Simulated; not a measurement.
# In₂O₃ with one F guest: a guest moving over a lattice plane, part 4 of 4

Aim: map the energy of In₂O₃ with one F guest (11 atoms in the cell, cell charge −1) over two coordinates, and find its wells, ridges and stiffness.

DFT LDA, scalar-relativistic, plane waves, PAW. The steps go on from the part before.

## Step 16: All atoms set free at the map's lowest point

Contents of input.yaml:

```yaml
crystal:
  lattice:
    - [2.7304973793, 1.576453397, 4.7897588655]
    - [-2.7304973793, 1.576453397, 4.7897588655]
    - [0.0, -3.1529067939, 4.7897588655]
  atoms:
    - { symbol: In, position: [0.357681443, 0.357681443, 0.357681443] }
    - { symbol: In, position: [0.142318557, 0.142318557, 0.142318557] }
    - { symbol: In, position: [0.642318557, 0.642318557, 0.642318557] }
    - { symbol: In, position: [0.857681443, 0.857681443, 0.857681443] }
    - { symbol: O, position: [0.545537671, 0.954462329, 0.25] }
    - { symbol: O, position: [0.25, 0.545537671, 0.954462329] }
    - { symbol: O, position: [0.954462329, 0.25, 0.545537671] }
    - { symbol: O, position: [0.454462329, 0.045537671, 0.75] }
    - { symbol: O, position: [0.75, 0.454462329, 0.045537671] }
    - { symbol: O, position: [0.045537671, 0.75, 0.454462329] }
    - { symbol: F, position: [0.6961885409, -0.7100519828, 1.4566146838] }
total_charge: -1
basis:
  ecutwfc: 420
kpoints:
  mp_grid: { grid: [6, 6, 6] }
hamiltonian:
  xc: lda
  pseudopotentials: { kind: paw, paw: { folder: soft_1 } }
scf:
  occupations: { method: gaussian, width: 0.05 }
output:
  forces: true
  stress: true
  eigenvalues: true
  write_density: true
  write_potential: true
  elf: true
  volumetric_format: npy
relax:
  adjacent_minimum: "off"
  f_tol: 0.03
  max_steps: 40
```

The run is started by

```bash
$ dft run input.yaml --threads 4 --pin off --max-ram 8192MiB --backend cpu --events-out ev --progress --plain --runs-dir out
```

Standard output (excerpt; [...] marks lines left out):

```text
Warning: <dir> the record states the generating functional pbe (its physics header spells it `PBE`), which answers neither for hamiltonian.xc's functional nor for the lda family's — results may be inconsistent (PPs are generated against a specific XC)
[...]
Warning: output.stress: scf.convergence.dr2_threshold = 1e-7 eV (the SCF's general default) is looser than the 1.1e-9 eV advised for a printed stress (1e-10 eV for each atom of the cell: 11). What an SCF threshold leaves in a stress goes as its square root, and in the free energy as the [...]
Warning: RAYON_NUM_THREADS=4 ignored (pool sized by the plan → 4); use --threads N
[...]
Pseudopotentials: kind: paw
[...]
    - { symbol: In, position: [0.6582587712033625, 0.6213527803392108, 0.6364775904999008] }
    - { symbol: In, position: [0.8715988403817024, 0.8347401362546982, 0.8498600050106625] }
    - { symbol: O, position: [0.5757370868494602, 0.9672724442868057, 0.2207646215922751] }
    - { symbol: O, position: [0.24250530769599388, 0.5388414551188657, 0.9824116280755408] }
    - { symbol: O, position: [1.0042455677505946, 0.20558229318391985, 0.5539944766456354] }
    - { symbol: O, position: [0.4598788185612913, -0.005474814785875748, 0.7713974369636587] }
    - { symbol: O, position: [0.7931288192553947, 0.4229913021501239, 0.009661819210802725] }
    - { symbol: O, position: [0.03147424844730917, 0.7562274749656656, 0.43814300117705335] }
    - { symbol: F, position: [0.5179908841249437, -0.5192247385489653, 1.4960240329003234] }
```

Run time: 3.9 min. Hardware: 4 threads of Arm Neoverse V2, shared host; peak memory 0.81 GiB.

The steps of the relaxation:

| step | E - E(step 1) (eV/cell) | largest force component (eV/Å) |
| --- | --- | --- |
| 1 | 0.0000 | 9.3237 |
| 2 | -3.1292 | 3.6710 |
| 3 | -4.3654 | 1.3082 |
| 4 | -4.7602 | 1.0937 |
| 5 | -5.0799 | 0.6629 |
| 6 | -5.2694 | 0.3256 |
| 7 | -5.3342 | 0.0302 |
| 8 | -5.3342 | 0.0301 |
| 9 | -5.3344 | 0.0016 |

Step 1 is the start.

Axes a, b and c in the maps are those of this run's conventional cell (a, b, c = 5.461, 5.461, 14.369 Å).

Density in a lattice plane of the grid's cell (edges 5.46 and 14.37 Å, at 0.331 of the third edge), which holds In and F.

Ten even steps from ' ' (0.03 e/Å³) to '@' (9.84 e/Å³):
```
    ..==..  --**..  
    ..==..          
            --@@..  
            ..--    
==**          ..    
  ..        ++@@--  
            ..::    
      ::##::        
        ..          
            ==%%::  
..          --++..  
==::              ..
                    
      ....          
      ==--          
            ++@@::  
            ::--..  
==                ::
--                ::
            --**::  
```
Columns run along the first of these edges and rows up along the second, over one cell in 10 and 20 even steps from the bottom left corner. Atoms in the plane (fractional): In at (0.68, 0.98), In at (0.68, 0.19), In at (0.68, 0.69), In at (0.68, 0.48), F at (0.68, 0.84).

ELF in the same plane.

Ten even steps from ' ' (0.00) to '@' (0.81):
```
  --@@%%@@::..  ::..
  --@@%%@@....::..  
    ::==::::@@##@@..
##%%--    ::%%@@**..
%%**@@::  ..::::..**
@@@@**    ::    ..::
  ....++%%--::..::..
    ==@@**@@::......
    ::%%@@##..::..  
....    ..::    ....
@@@@--    ....  ::++
%%@@++    ......::@@
**==....          --
    ==@@@@++..      
  ..%%@@@@**::::....
    ::##**..    ....
++..      ..::..::--
%%@@::    ......++@@
@@%%..    ......--@@
--  ::==::....  ::..
```
Columns run along the first of these edges and rows up along the second, over one cell in 10 and 20 even steps from the bottom left corner. Atoms in the plane (fractional): In at (0.68, 0.98), In at (0.68, 0.19), In at (0.68, 0.69), In at (0.68, 0.48), F at (0.68, 0.84).

Both are smooth fields of the valence electrons: close to the nuclei they are not physical.

Outside the cores ELF peaks at 0.84 beside O, off the lines to its neighbours, 0.6 Å from O; 0.84 in the shell around O, 0.6 Å from O; 0.82 in the shell around F, 0.6 Å from F.

## Step 17: Results

This closing draws on all 4 parts. Changes of volume or cell count from the first structure of part 1.

| quantity | value |
| --- | --- |
| relaxed cell (conventional) | a = 5.461 Å, b = 5.461 Å, c = 14.369 Å, α = 90.00°, β = 90.00°, γ = 120.00° |
| space group (0.01 Å) | R-3c (No. 167) |
| volume | 12.37 Å³/atom |
| lowest point | (5/6, 3/6) of the map's two axes [nearest 1 O at 1.68 Å] |
| highest computed point (blank points may lie higher) | (3/6, 1/6) of the map's two axes, 46.1 eV above the lowest |
| largest force on an atom (eV/Å) | 11 at (5/6, 3/6) of the map's two axes to 257 at (3/6, 1/6) of the map's two axes; 11 at the lowest point |
| time for all points | 14 min on 4 threads, shared host |
| step 12, run with occupations.method methfessel_paxton, occupations.width 0.2, ecutwfc left out (against step 11) | +0.1 meV/atom |

In words: The cell shrank by 1.9 % in volume on relaxing. LDA usually gives cells that are too small. The lowest computed point is at (5/6, 3/6) of the map's two axes [nearest 1 O at 1.68 Å]. Relaxing all atoms from the lowest point lowers the energy by a further 5.3 eV. The highest computed point, (3/6, 1/6) of the map's two axes [nearest 1 O at 0.77 Å], lies 46.1 eV above the lowest. The gap closes in part of the range. The host is rigid and the atom is kept to this plane, so wells and barriers of the map are not those of diffusion. The cell is charged and small, and no correction for images or background is made. The final runs have no spin polarisation, so no magnetic state was tried and one may lie lower. Where forces pass 15 eV/Å atoms stand far too close, the PAW spheres overlap strongly and those numbers are rough.

Spin-orbit coupling is left out, though the cell holds In; it can move the gap. In a charged cell the pressure and stress hold a term of the neutralising background, so they aren't those of the solid.
